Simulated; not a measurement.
# Ti2C: an axial (c/a) deformation path

Aim: for Ti2C, relax the cell and follow an axial (c/a) deformation at fixed volume.

Computed with an electronic-structure code (DFT r2SCAN, scalar-relativistic, plane waves, PAW, unless a step's input says otherwise).

2 further runs of the same task are left out: 2 set aside as unsound or not needed.

## Step 1: The structure to begin with

The structure is trigonal, space group R-3m (No. 166). The conventional cell has a = 3.081 Å, b = 3.081 Å, c = 14.441 Å, α = 90.00°, β = 90.00°, γ = 120.00°. Around Ti (site symmetry 3m) lie 3 C at 2.11 Å. C (site symmetry -3m) is surrounded by 6 Ti at 2.11 Å.

As a file:

```cif
data_structure
_symmetry_space_group_name_H-M 'R-3m:H'
_symmetry_Int_Tables_number 166
_cell_length_a 3.0814
_cell_length_b 3.0814
_cell_length_c 14.4413
_cell_angle_alpha 90.000
_cell_angle_beta 90.000
_cell_angle_gamma 120.000
_cell_volume 118.75
loop_
_atom_site_label
_atom_site_type_symbol
_atom_site_symmetry_multiplicity
_atom_site_Wyckoff_symbol
_atom_site_fract_x
_atom_site_fract_y
_atom_site_fract_z
_atom_site_occupancy
Ti1 Ti 6 c 0.00000 0.00000 0.24550 1
C1 C 3 b 0.33333 0.66667 0.16667 1
```

The structure comes from the Materials Project (structure only).

## Step 2: A first look at the start

input.yaml reads:

```yaml
crystal:
  lattice:
    - [1.540698181, 0.8895225095, 4.8137698526]
    - [-1.540698181, 0.8895225095, 4.8137698526]
    - [0.0, -1.779045019, 4.8137698526]
  atoms:
    - { symbol: Ti, position: [0.24549783, 0.24549783, 0.24549783] }
    - { symbol: Ti, position: [0.75450217, 0.75450217, 0.75450217] }
    - { symbol: C, position: [0.5, 0.5, 0.5] }
basis:
  ecutwfc: 500
kpoints:
  mp_grid: { grid: [6, 6, 6] }
hamiltonian:
  xc: r2scan
scf:
  occupations: { method: gaussian, width: 0.1 }
output:
  forces: true
  stress: true
  eigenvalues: true
```

Run with:

```
$ dft run input.yaml --threads 1 --pin off --max-ram 2560MiB --backend cpu --events-out ev --progress --plain --runs-dir out
```

What it wrote (excerpt; [...] marks lines left out):

```text
[...]
SCF converged after 7 iterations
Free energy (F): -5262.627164 eV
[...]
E sigma→0 (E₀):  -5262.618307 eV
Entropy (-TS):   -0.017714 eV (-5.905 meV/atom)
Fermi energy:    13.411333 eV
[...]
--- Forces (eV/Å), atoms counted from 1 ---
  atom   1  Ti     0.00000000    -0.00000000    -0.09330249
  atom   2  Ti    -0.00000000     0.00000000     0.09330249
  atom   3  C     -0.00000000     0.00000000     0.00000000
[...]
--- Stress (GPa, compression-positive) ---
       -0.646166       0.000000      -0.000000
        0.000000      -0.646166      -0.000000
        0.000000      -0.000000       0.244510
  P = ⅓ Tr σ = -0.3493 GPa (-3.493 kbar)
--- Band table (eV; the first three rows and the last of 32) ---
  k-point 0: bands = ["-45.8152", "-45.7115", "-21.3337", "-20.8163", "-20.8163", "-20.7521", "-20.7404", "-20.7404", "1.1066", "8.2363", "10.6136", "10.6136", "10.9717", "13.9508", "13.9508", "14.5189", "15.3902", "15.3902"]
[...]
```

Run time: 3 s. Hardware: 1 thread of Intel Xeon Platinum 8375C at 2.90GHz (Ice Lake), shared host; peak memory 0.48 GiB.

From the probe: pressure -0.3 GPa, largest force 0.09 eV/Å, gap on this mesh none (metal). The gap decides the next run's mesh: 18×18×18 points.

## Step 3: Relaxing cell and atoms

Changes to input.yaml since step 2:

```diff
@@ -12,3 +12,3 @@
 kpoints:
-  mp_grid: { grid: [6, 6, 6] }
+  mp_grid: { grid: [18, 18, 18] }
 hamiltonian:
@@ -21 +21,10 @@
   eigenvalues: true
+  write_density: true
+  write_potential: true
+  elf: true
+  volumetric_format: npy
+relax:
+  adjacent_minimum: "off"
+  f_tol: 0.005
+  max_steps: 80
+  cell: { stress_tol: 0.05 }
```

Run with:

```
$ dft run input.yaml --threads 1 --pin off --max-ram 2560MiB --backend cpu --events-out ev --progress --plain --runs-dir out
```

What it wrote:

```text
Warning: RAYON_NUM_THREADS=1 ignored (pool sized by the plan → 1); use --threads N
basis.fft_grid_basis auto: the FFT boxes are laid along the combinations [[1, -1, 0], [0, 1, 0], [0, -1, 1]] of the cell's own vectors, 3.081, 5.132 and 3.081 Å long. The dense box has 24×40×24 points. Along the cell's own vectors, as sized, it would have 40×40×40, 2.78 times as many. Of the 12 symmetry operations that the crystal satisfies within crystal.symmetry.tolerance (time reversal apart; of a slab, those that keep its plane) the dense box along the cell's own vectors carries 12, and the one as laid loses 8 of those. basis.fft_grid_basis: typed keeps the cell's own vectors: state it where this run's energies or levels are differenced outside the engine with another run's, or held beside a run that keeps those vectors. Those combinations have planes normal to reciprocal vector 3, as the cell's own vectors have. Each planar average written beside output.write_density, output.write_potential has a row for each plane of the box: 24. The volumetric files lie along those combinations, not along the cell's own vectors: a cube or XSF file states them, and fields.json those of NumPy files.
Engine: dft, x86_64-unknown-linux-gnu
Pseudopotentials: kind: paw
Pseudopotential: Ti, paw, valence charge 12, recommended cutoff 500 eV (meta_gga), Ti.paw
Pseudopotential: C, paw, valence charge 4, recommended cutoff 500 eV (meta_gga), C.paw
Functional definition: r2SCAN
  parameter k0 = 0.174
  parameter k1 = 0.065
  parameter a1 = 4.9479
  exchange = r2scan_x(k0 = k0, k1 = k1, a1 = a1)
  correlation = r2scan_c
Crystal: 3 atoms, lattice volume = 39.583 Å³
Basis set: ecut = 500 eV, 1013 PW (Γ), FFT grids on a1−a2, a2, −a2+a3, exchange–correlation on 96×160×96 points (64 copies of the dense FFT grid, shifted against one another)
Bands: 18, of which v1, the nominal top of the filled ones, is band 14 counted from 1 (13 counted from 0)
Symmetry: 12 space group operations
Space group: R-3m (ITA 166), of the structure as read, at distance tolerance 3.4e-5 Å
k-points: 580 of 5832
Non-local potential: Ti, projectors of the file, l = 0: 3, l = 1: 2, l = 2: 3, l = 3: 1
Non-local potential: C, projectors of the file, l = 0: 2, l = 1: 2, l = 2: 1
PAW form: soft (Blöchl's): semilocal exchange-correlation on the pseudo side does not see the compensation charge
PAW frozen core: Ti, regenerated for the run's functional (the file was generated under x = pbe(κ = 0.804, μ = 0.2195149727645171), c = pbe(β = 0.06672455060314922))
PAW frozen core: C, regenerated for the run's functional (the file was generated under x = pbe(κ = 0.804, μ = 0.2195149727645171), c = pbe(β = 0.06672455060314922))
PAW one-centre angular grid: Ti, 590 points (default); XC on 160 Gauss nodes
PAW one-centre angular grid: C, 302 points (default); XC on 239 of its mesh's 2573 points in the sphere
Initial density: superposition of atomic densities (neutral atoms: chi_scale 0, normalization atom), corrected by the library's trained network
Initial wavefunctions: pseudopotential atomic-orbital guess
Functional: x = r2scan, c = r2scan; τ floored in thin density (d = 2e-4 eV/Å³)
SCF iter   1: F=—  HF=-5262.600505 eV  |F-HF|=—  |Δ(HF+E_count)|=         —  Δρ=1.73e-2  dr2=1.39e-1  dr2_τ=1.71e-1  ethr=1.77e-3  ⟨swp⟩=4.2  Hψ=41396  notcnv=0
preconditioner: auto → Kerker (q_TF=auto, 2.575 Å⁻¹)  [metal: Δε(μ)=0.004 eV  Ē_g=5.952 eV  σ=0.100 eV  W_gap=0.02  n_scr=14 (ndim 8)  ℏωp=20.4 eV  f_vac=0.000  D(μ)=1.88/eV (n_scr^D=22)]
SCF iter   2: F=—  HF=-5262.641508 eV  |F-HF|=—  |Δ(HF+E_count)|=   4.10e-2  Δρ=5.49e-3  dr2=1.20e-2  dr2_τ=2.05e-3  ethr=4.98e-4  ⟨swp⟩=2.1  Hψ=21133  notcnv=0  defer=17
SCF iter   3: F=—  HF=-5262.641880 eV  |F-HF|=—  |Δ(HF+E_count)|=   3.72e-4  Δρ=2.77e-3  dr2=2.44e-3  dr2_τ=1.56e-4  ethr=4.30e-5  ⟨swp⟩=2.1  Hψ=13071  notcnv=0  defer=17
SCF iter   4: F=—  HF=-5262.642575 eV  |F-HF|=—  |Δ(HF+E_count)|=   6.96e-4  Δρ=5.30e-4  dr2=2.21e-4  dr2_τ=1.56e-5  ethr=8.70e-6  ⟨swp⟩=2.1  Hψ=13976  notcnv=0  defer=17
SCF iter   5: F=—  HF=-5262.642579 eV  |F-HF|=—  |Δ(HF+E_count)|=   3.14e-6  Δρ=1.49e-4  dr2=9.30e-6  dr2_τ=5.86e-7  ethr=7.88e-7  ⟨swp⟩=2.0  Hψ=13856  notcnv=0  defer=17
SCF iter   6: F=—  HF=-5262.642581 eV  |F-HF|=—  |Δ(HF+E_count)|=   2.46e-6  Δρ=4.41e-5  dr2=5.31e-7  dr2_τ=2.51e-8  ethr=3.32e-8  ⟨swp⟩=2.0  Hψ=13911  notcnv=0  defer=17
SCF iter   7: F=-5262.642582 eV  HF=-5262.642582 eV  |F-HF|=1.68e-9  |Δ(HF+E_count)|=   4.73e-7  Δρ=1.06e-5  dr2=4.46e-8  dr2_τ=1.93e-9  ethr=3.57e-10  ⟨swp⟩=9.0  Hψ=68166  notcnv=0
SCF 1 converged in 7 iterations: F = -5262.642582 eV  dr2 = 4.46e-8
relax step   1: F+E_penalty+E_count = -5262.64258156 eV  Δ(F+E_penalty+E_count) = +0.000e0 eV  max|allowed force component| = 8.365e-2 eV/Å  Δτ_max = 0.0000 Å  P = -0.500 GPa  Ω = 39.583 Å³  (7 SCF iters, dr2 threshold 1.00e-7 eV, accepted)
Crystal: 3 atoms, lattice volume = 39.726 Å³
Initial density: handed on by an earlier stage of this run
Initial wavefunctions: those handed on with the density
iter 1 solved again at ethr=6.96e-6 eV; its pass at ethr=3.10e-3 eV (dr2=1.95e-3 eV) is discarded
SCF iter   1: F=—  HF=-5262.637162 eV  |F-HF|=—  |Δ(HF+E_count)|=         —  Δρ=1.61e-3  dr2=1.89e-3  dr2_τ=9.66e-3  ethr=6.96e-6  ⟨swp⟩=2.4  Hψ=68308  notcnv=0
preconditioner: auto → Kerker (q_TF=auto, 2.574 Å⁻¹)  [metal: Δε(μ)=0.003 eV  Ē_g=5.778 eV  σ=0.100 eV  W_gap=0.02  n_scr=14 (ndim 8)  ℏωp=20.4 eV  f_vac=0.000  D(μ)=1.94/eV (n_scr^D=22)]
SCF iter   2: F=—  HF=-5262.642613 eV  |F-HF|=—  |Δ(HF+E_count)|=   5.45e-3  Δρ=7.05e-4  dr2=4.69e-4  dr2_τ=8.95e-6  ethr=6.74e-6  ⟨swp⟩=2.0  Hψ=17208  notcnv=0
SCF iter   3: F=—  HF=-5262.642544 eV  |F-HF|=—  |Δ(HF+E_count)|=   6.92e-5  Δρ=2.85e-4  dr2=6.33e-5  dr2_τ=1.34e-6  ethr=1.68e-6  ⟨swp⟩=2.0  Hψ=13432  notcnv=0
SCF iter   4: F=—  HF=-5262.642532 eV  |F-HF|=—  |Δ(HF+E_count)|=   1.19e-5  Δρ=1.15e-4  dr2=1.69e-5  dr2_τ=8.15e-7  ethr=2.26e-7  ⟨swp⟩=2.6  Hψ=13379  notcnv=0
SCF iter   5: F=—  HF=-5262.642529 eV  |F-HF|=—  |Δ(HF+E_count)|=   2.99e-6  Δρ=4.14e-5  dr2=7.46e-7  dr2_τ=7.54e-8  ethr=6.02e-8  ⟨swp⟩=2.0  Hψ=13442  notcnv=0
SCF iter   6: F=-5262.642530 eV  HF=-5262.642530 eV  |F-HF|=2.09e-8  |Δ(HF+E_count)|=   1.11e-7  Δρ=1.13e-5  dr2=2.92e-8  dr2_τ=2.54e-9  ethr=1.07e-9  ⟨swp⟩=8.8  Hψ=69679  notcnv=0
SCF 2 converged in 6 iterations: F = -5262.642530 eV  dr2 = 2.92e-8
relax step   2: F+E_penalty+E_count = -5262.64252955 eV  Δ(F+E_penalty+E_count) = +5.201e-5 eV  max|allowed force component| = 3.095e-2 eV/Å  Δτ_max = 0.0085 Å  P = -0.397 GPa  Ω = 39.726 Å³  energy of the carried Pulay correction = -7.932e-5 eV  (6 SCF iters, dr2 threshold 3.00e-7 eV, accepted)
Crystal: 3 atoms, lattice volume = 39.553 Å³
iter 1 solved again at ethr=8.26e-7 eV; its pass at ethr=3.10e-3 eV (dr2=2.31e-4 eV) is discarded
SCF iter   1: F=—  HF=-5262.640886 eV  |F-HF|=—  |Δ(HF+E_count)|=         —  Δρ=7.31e-4  dr2=2.42e-4  dr2_τ=2.79e-3  ethr=8.26e-7  ⟨swp⟩=2.0  Hψ=68302  notcnv=0
preconditioner: auto → Kerker (q_TF=auto, 2.576 Å⁻¹)  [metal: Δε(μ)=0.001 eV  Ē_g=5.776 eV  σ=0.100 eV  W_gap=0.00  n_scr=14 (ndim 8)  ℏωp=20.5 eV  f_vac=0.000  D(μ)=1.99/eV (n_scr^D=22)]
SCF iter   2: F=—  HF=-5262.643046 eV  |F-HF|=—  |Δ(HF+E_count)|=   2.16e-3  Δρ=2.98e-4  dr2=5.67e-5  dr2_τ=1.50e-6  ethr=8.26e-7  ⟨swp⟩=2.0  Hψ=18594  notcnv=0
SCF iter   3: F=—  HF=-5262.643043 eV  |F-HF|=—  |Δ(HF+E_count)|=   3.04e-6  Δρ=1.34e-4  dr2=1.44e-5  dr2_τ=4.47e-7  ethr=2.02e-7  ⟨swp⟩=2.1  Hψ=11935  notcnv=0
SCF iter   4: F=—  HF=-5262.643041 eV  |F-HF|=—  |Δ(HF+E_count)|=   1.37e-6  Δρ=4.03e-5  dr2=1.47e-6  dr2_τ=5.00e-8  ethr=5.13e-8  ⟨swp⟩=2.1  Hψ=12176  notcnv=0
SCF iter   5: F=-5262.643041 eV  HF=-5262.643041 eV  |F-HF|=2.55e-9  |Δ(HF+E_count)|=   1.56e-7  Δρ=1.70e-5  dr2=8.64e-8  dr2_τ=1.23e-8  ethr=1.07e-9  ⟨swp⟩=9.1  Hψ=69680  notcnv=0
SCF 3 converged in 5 iterations: F = -5262.643041 eV  dr2 = 8.64e-8
relax step   3: F+E_penalty+E_count = -5262.64304101 eV  Δ(F+E_penalty+E_count) = -5.115e-4 eV  max|allowed force component| = 1.738e-3 eV/Å  Δτ_max = 0.0044 Å  P = +0.023 GPa  Ω = 39.553 Å³  energy of the carried Pulay correction = +1.677e-5 eV  (5 SCF iters, dr2 threshold 3.00e-7 eV, accepted)
Initial wavefunctions: pseudopotential atomic-orbital guess (no wavefunctions were taken with the density)
iter 1 solved again at ethr=1.68e-8 eV; its pass at ethr=3.10e-3 eV (dr2=4.71e-6 eV) is discarded
SCF iter   1: F=—  HF=-5262.643024 eV  |F-HF|=—  |Δ(HF+E_count)|=         —  Δρ=1.76e-5  dr2=8.77e-8  dr2_τ=2.68e-8  ethr=1.68e-8  ⟨swp⟩=2.7  Hψ=70008  notcnv=0
preconditioner: auto → Kerker (q_TF=auto, 2.576 Å⁻¹)  [metal: Δε(μ)=0.004 eV  Ē_g=5.777 eV  σ=0.100 eV  W_gap=0.02  n_scr=14 (ndim 8)  ℏωp=20.5 eV  f_vac=0.000  D(μ)=1.97/eV (n_scr^D=22)]
SCF iter   2: F=—  HF=-5262.643024 eV  |F-HF|=—  |Δ(HF+E_count)|=   6.11e-8  Δρ=9.01e-6  dr2=2.22e-8  dr2_τ=3.02e-9  ethr=3.13e-10  ⟨swp⟩=2.0  Hψ=13103  notcnv=0
SCF iter   3: F=—  HF=-5262.643024 eV  |F-HF|=—  |Δ(HF+E_count)|=   1.21e-8  Δρ=3.49e-6  dr2=5.82e-9  dr2_τ=3.57e-10  ethr=7.94e-11  ⟨swp⟩=2.7  Hψ=15495  notcnv=0
SCF iter   4: F=—  HF=-5262.643024 eV  |F-HF|=—  |Δ(HF+E_count)|=   2.01e-9  Δρ=8.17e-7  dr2=6.28e-10  dr2_τ=1.97e-11  ethr=2.08e-11  ⟨swp⟩=2.0  Hψ=13918  notcnv=0
SCF iter   5: F=-5262.643024 eV  HF=-5262.643024 eV  |F-HF|=1.82e-12  |Δ(HF+E_count)|=  1.82e-11  Δρ=1.97e-7  dr2=1.17e-11  dr2_τ=1.45e-12  ethr=1.00e-12  ⟨swp⟩=4.3  Hψ=49614  notcnv=0
SCF 4 converged in 5 iterations: F = -5262.643024 eV  dr2 = 1.17e-11
relax step   4: F+E_penalty+E_count = -5262.64302422 eV  Δ(F+E_penalty+E_count) = +1.679e-5 eV  max|allowed force component| = 1.736e-3 eV/Å  Δτ_max = 0.0000 Å  P = +0.024 GPa  Ω = 39.553 Å³  stress off target by 4.46e-2 GPa  SCF on the basis re-selected at this cell (its energy is not comparable with the rows above)  (5 SCF iters)
basis re-selected at this cell: Δ(F+E_penalty+E_count) = +1.679e-5 eV, ΔP = +0.001 GPa vs the last step (what re-selecting the basis moved, of the pressure what is left beyond the Pulay correction that the steps carried, after the strain that the cell walked since its last selection, with what the two solves' SCF thresholds leave and, on support functions, any second-order correction that the steps lacked; it is no measure of the basis error at this ecutwfc). This SCF's stress stands 4.46e-2 GPa from its target on what of the cell is left free (relax.cell.stress_tol is 5.00e-2 GPa) and its largest allowed force component is 1.74e-3 eV/Å (relax.f_tol is 5.00e-3 eV/Å): within both
SCF converged after 5 iterations
Free energy (F): -5262.643024 eV
Harris-Foulkes:  -5262.643024 eV  (|F-HF|=1.82e-12)
Internal energy: -5262.633161 eV  (E = F + TS)
E sigma→0 (E₀):  -5262.638093 eV
Entropy (-TS):   -0.009863 eV (-3.288 meV/atom)
Fermi energy:    13.411777 eV
--- Per-component energies (eV) ---
  E_band       = -322.484075
  E_kinetic    = 635.664560
  E_local      = -1766.616009  (includes V_loc(G=0)·N_el)
  E_nonlocal   = 38.285599
  E_hartree    = 723.326911
  E_xc         = -235.096835
  E_vxc        = -333.538327  (∫ρ·V_xc dr)
  E_paw        = -2212.886276  (= ΣΔE_a)
  E_vpaw       = -364.649975  (= ΣTr[D̂ρ^β])
  E_aug_tail   = 0.000174  (compensation charges beyond the density's cutoff)
  E_vtau       = 21.716081  (kinetic-family band-sum trace: ∫τ·v_τ [+ j·A + Jᵃ·Aᵃ] dr)
  E_ewald      = -2444.779597
  E_core_change = -0.531688  (= ΣΔE_core)
  E_smearing   = -0.009863  (= −TS)
  E_closure    = 0.000000  (closes the sum)
  Σ components = -5262.643024   (vs F -5262.643024, Δ=0.00e0)
--- Forces (eV/Å), atoms counted from 1 ---
  atom   1  Ti     0.00000000    -0.00000000    -0.00173635
  atom   2  Ti     0.00000000     0.00000000     0.00173635
  atom   3  C      0.00000000     0.00000000    -0.00000000
  max |Σ_I F_I| component: 2.78e-17 eV/Å
--- Stress (GPa, compression-positive) ---
        0.044620       0.000000       0.000000
        0.000000       0.044620       0.000000
        0.000000       0.000000      -0.016855
  P = ⅓ Tr σ = 0.0241 GPa (0.241 kbar)
--- Band table (eV; the first three rows and the last of 580) ---
  k-point 0: bands = ["-45.8024", "-45.6980", "-21.3292", "-20.7986", "-20.7986", "-20.7456", "-20.7227", "-20.7227", "1.1057", "8.2291", "10.6079", "10.6079", "10.9721", "13.9642", "13.9642", "14.5199", "15.4025", "15.4025"]
  k-point 1: bands = ["-45.8002", "-45.6974", "-21.3237", "-20.8101", "-20.8013", "-20.7472", "-20.7335", "-20.7249", "1.1504", "8.2872", "10.3291", "10.6187", "11.2114", "13.9070", "13.9980", "14.5400", "15.2747", "15.4101"]
  k-point 2: bands = ["-45.7940", "-45.6957", "-21.3075", "-20.8418", "-20.8087", "-20.7647", "-20.7531", "-20.7315", "1.2789", "8.4559", "9.9324", "10.6469", "11.4809", "13.7415", "14.0967", "14.6025", "14.9688", "15.4447"]
  k-point 579: bands = ["-45.7745", "-45.7262", "-21.1526", "-20.9323", "-20.7756", "-20.7756", "-20.7461", "-20.7461", "1.3654", "7.3144", "10.7571", "10.7571", "12.3332", "13.6065", "14.3363", "14.3363", "15.2222", "15.2222"]
--- Relaxed structure (3 steps of the walk, 3 accepted, 1 SCFs on fresh bases) ---
  F+E_penalty+E_count = -5262.64302422 eV   max|allowed force component| = 1.736e-3 eV/Å   (the final SCF, on the basis selected at the relaxed cell)
  cell:  # Å, volume = 39.5531 Å³
    - [1.5389798836575137, 0.8885304501070848, 4.820856460382193]
    - [-1.5389798836575137, 0.8885304501070848, 4.820856460382193]
    - [-4.8592637936956476e-34, -1.7770609002141695, 4.820856460382193]
  atoms:
    - { symbol: Ti, position: [0.24521352385470194, 0.24521352385470194, 0.24521352385470194] }
    - { symbol: Ti, position: [0.7547864761452981, 0.7547864761452981, 0.7547864761452981] }
    - { symbol: C, position: [0.5, 0.5, 0.5] }
```

Wall time 2.8 min (1 thread of Intel Xeon Platinum 8375C at 2.90GHz (Ice Lake), shared host); peak memory 0.9 GiB.

The steps of the relaxation:

| step | energy from step 1 (eV/cell) | largest force component (eV/Å) | pressure (GPa) | volume (Å³) |
| --- | --- | --- | --- | --- |
| 1 | 0.0000 | 0.0837 | -0.50 | 39.58 |
| 2 | 0.0001 | 0.0309 | -0.40 | 39.73 |
| 3 | -0.0005 | 0.0017 | 0.02 | 39.55 |
| 4 | -0.0004 | 0.0017 | 0.02 | 39.55 |

Step 1 is the start. Step 4 repeats the geometry before it on a plane-wave basis chosen anew for that cell, so its energy need not be comparable with the rows above.

Lengths and angles in the start's conventional setting:

|  | before | after | change |
| --- | --- | --- | --- |
| a (Å) | 3.081 | 3.078 | -0.1 % |
| b (Å) | 3.081 | 3.078 | -0.1 % |
| c (Å) | 14.441 | 14.463 | +0.1 % |
| volume (Å³/atom) | 13.19 | 13.18 | -0.1 % |
| shortest distance (Å) | 2.112 | 2.109 | -0.1 % |
| space group (0.01 Å) | R-3m | R-3m | same |

The run keeps the 12 symmetry operations of the start, so it could not have lowered the symmetry.

The maps below are laid out on this run's own conventional cell (a, b, c = 3.078, 3.078, 14.463 Å).

Density in a lattice plane of the grid's cell (edges 3.08 and 14.46 Å, at 0.000 of the third edge), which holds Ti and C.

Ten even steps from ' ' (0.13 e/Å³) to '@' (9.96 e/Å³):
```
            
            
            
::          
@@==      ==
..          
            
            
            
....      ..
            
            
            
..          
@@==      ==
::          
            
            
            
            
```
Columns run along the first of these edges and rows up along the second, over one cell in 6 and 20 even steps from the bottom left corner. Atoms in the plane (fractional): Ti at (0.00, 0.25), Ti at (0.00, 0.75), C at (0.00, 0.50).

ELF in the same plane.

Ten even steps from '0' (0.01) to '9' (0.82):
```
631113
421212
236763
634843
071317
522522
444344
631213
982128
087278
982128
631213
444344
522522
071317
634843
236763
421212
631113
985358
```
Columns run along the first of these edges and rows up along the second, over one cell in 6 and 20 even steps from the bottom left corner. Atoms in the plane (fractional): Ti at (0.00, 0.25), Ti at (0.00, 0.75), C at (0.00, 0.50).

Both are smooth fields of the valence electrons: close to the nuclei they are not physical.

Maxima of ELF outside the ion cores: 0.82 between the atoms, 2.2 Å from Ti; 0.81 in the shell around C, 0.7 Å from C; 0.80 beside C, off the lines to its neighbours, 0.8 Å from C.

## Step 4: The reference: the undisturbed cell on the scan's mesh

input.yaml reads:

```yaml
crystal:
  lattice:
    - [1.5389798837, 0.8885304501, 4.8208564604]
    - [-1.5389798837, 0.8885304501, 4.8208564604]
    - [0.0, -1.7770609002, 4.8208564604]
  atoms:
    - { symbol: Ti, position: [0.2452135239, 0.2452135239, 0.2452135239] }
    - { symbol: Ti, position: [0.7547864761, 0.7547864761, 0.7547864761] }
    - { symbol: C, position: [0.5, 0.5, 0.5] }
basis:
  ecutwfc: 500
kpoints:
  mp_grid: { grid: [24, 24, 24] }
hamiltonian:
  xc: r2scan
scf:
  occupations: { method: gaussian, width: 0.15 }
output:
  forces: true
  stress: true
  eigenvalues: true
```

Run with:

```
$ dft run input.yaml --threads 1 --pin off --max-ram 2560MiB --backend cpu --events-out ev --progress --plain --runs-dir out
```

What it wrote (excerpt; [...] marks lines left out):

```text
Warning: RAYON_NUM_THREADS=1 ignored (pool sized by the plan → 1); use --threads N
[...]
Pseudopotentials: kind: paw
Pseudopotential: Ti, paw, valence charge 12, recommended cutoff 500 eV (meta_gga), Ti.paw
Pseudopotential: C, paw, valence charge 4, recommended cutoff 500 eV (meta_gga), C.paw
Functional definition: r2SCAN
[...]
Crystal: 3 atoms, lattice volume = 39.553 Å³
Basis set: ecut = 500 eV, 1013 PW (Γ), FFT grids on a1−a3, a2−a3, a3, exchange–correlation on 96×96×160 points (64 copies of the dense FFT grid, shifted against one another)
Bands: 18, of which v1, the nominal top of the filled ones, is band 14 counted from 1 (13 counted from 0)
Symmetry: 12 space group operations
Space group: R-3m (ITA 166), of the structure as read, at distance tolerance 3.4e-5 Å
k-points: 1313 of 13824
[...]
SCF iter   7: F=-5262.649029 eV  HF=-5262.649029 eV  |F-HF|=4.02e-9  |Δ(HF+E_count)|=   4.55e-7  Δρ=9.56e-6  dr2=3.41e-8  dr2_τ=1.55e-9  ethr=3.57e-10  ⟨swp⟩=5.5  Hψ=96722  notcnv=0
[...]
SCF converged after 7 iterations
Free energy (F): -5262.649029 eV
[...]
E sigma→0 (E₀):  -5262.638059 eV
Entropy (-TS):   -0.021939 eV (-7.313 meV/atom)
Fermi energy:    13.401208 eV
[...]
--- Forces (eV/Å), atoms counted from 1 ---
  atom   1  Ti    -0.00000000    -0.00000000     0.00094806
  atom   2  Ti     0.00000000     0.00000000    -0.00094806
  atom   3  C     -0.00000000    -0.00000000     0.00000000
[...]
--- Stress (GPa, compression-positive) ---
        0.072288       0.000000       0.000000
        0.000000       0.072288       0.000000
        0.000000       0.000000       0.075398
  P = ⅓ Tr σ = 0.0733 GPa (0.733 kbar)
--- Band table (eV; the first three rows and the last of 1313) ---
  k-point 0: bands = ["-45.8033", "-45.6989", "-21.3288", "-20.8001", "-20.8001", "-20.7452", "-20.7241", "-20.7241", "1.1047", "8.2282", "10.6064", "10.6064", "10.9735", "13.9639", "13.9639", "14.5195", "15.4013", "15.4013"]
[...]
```

Wall time 73 s (1 thread of Intel Xeon Platinum 8375C at 2.90GHz (Ice Lake), shared host); peak memory 1.3 GiB.

Reference values: F = -5262.6490 eV; pressure 0.07 GPa; largest force 0.001 eV/Å; gap on the mesh none (metal).

[end of part 1 of 2]
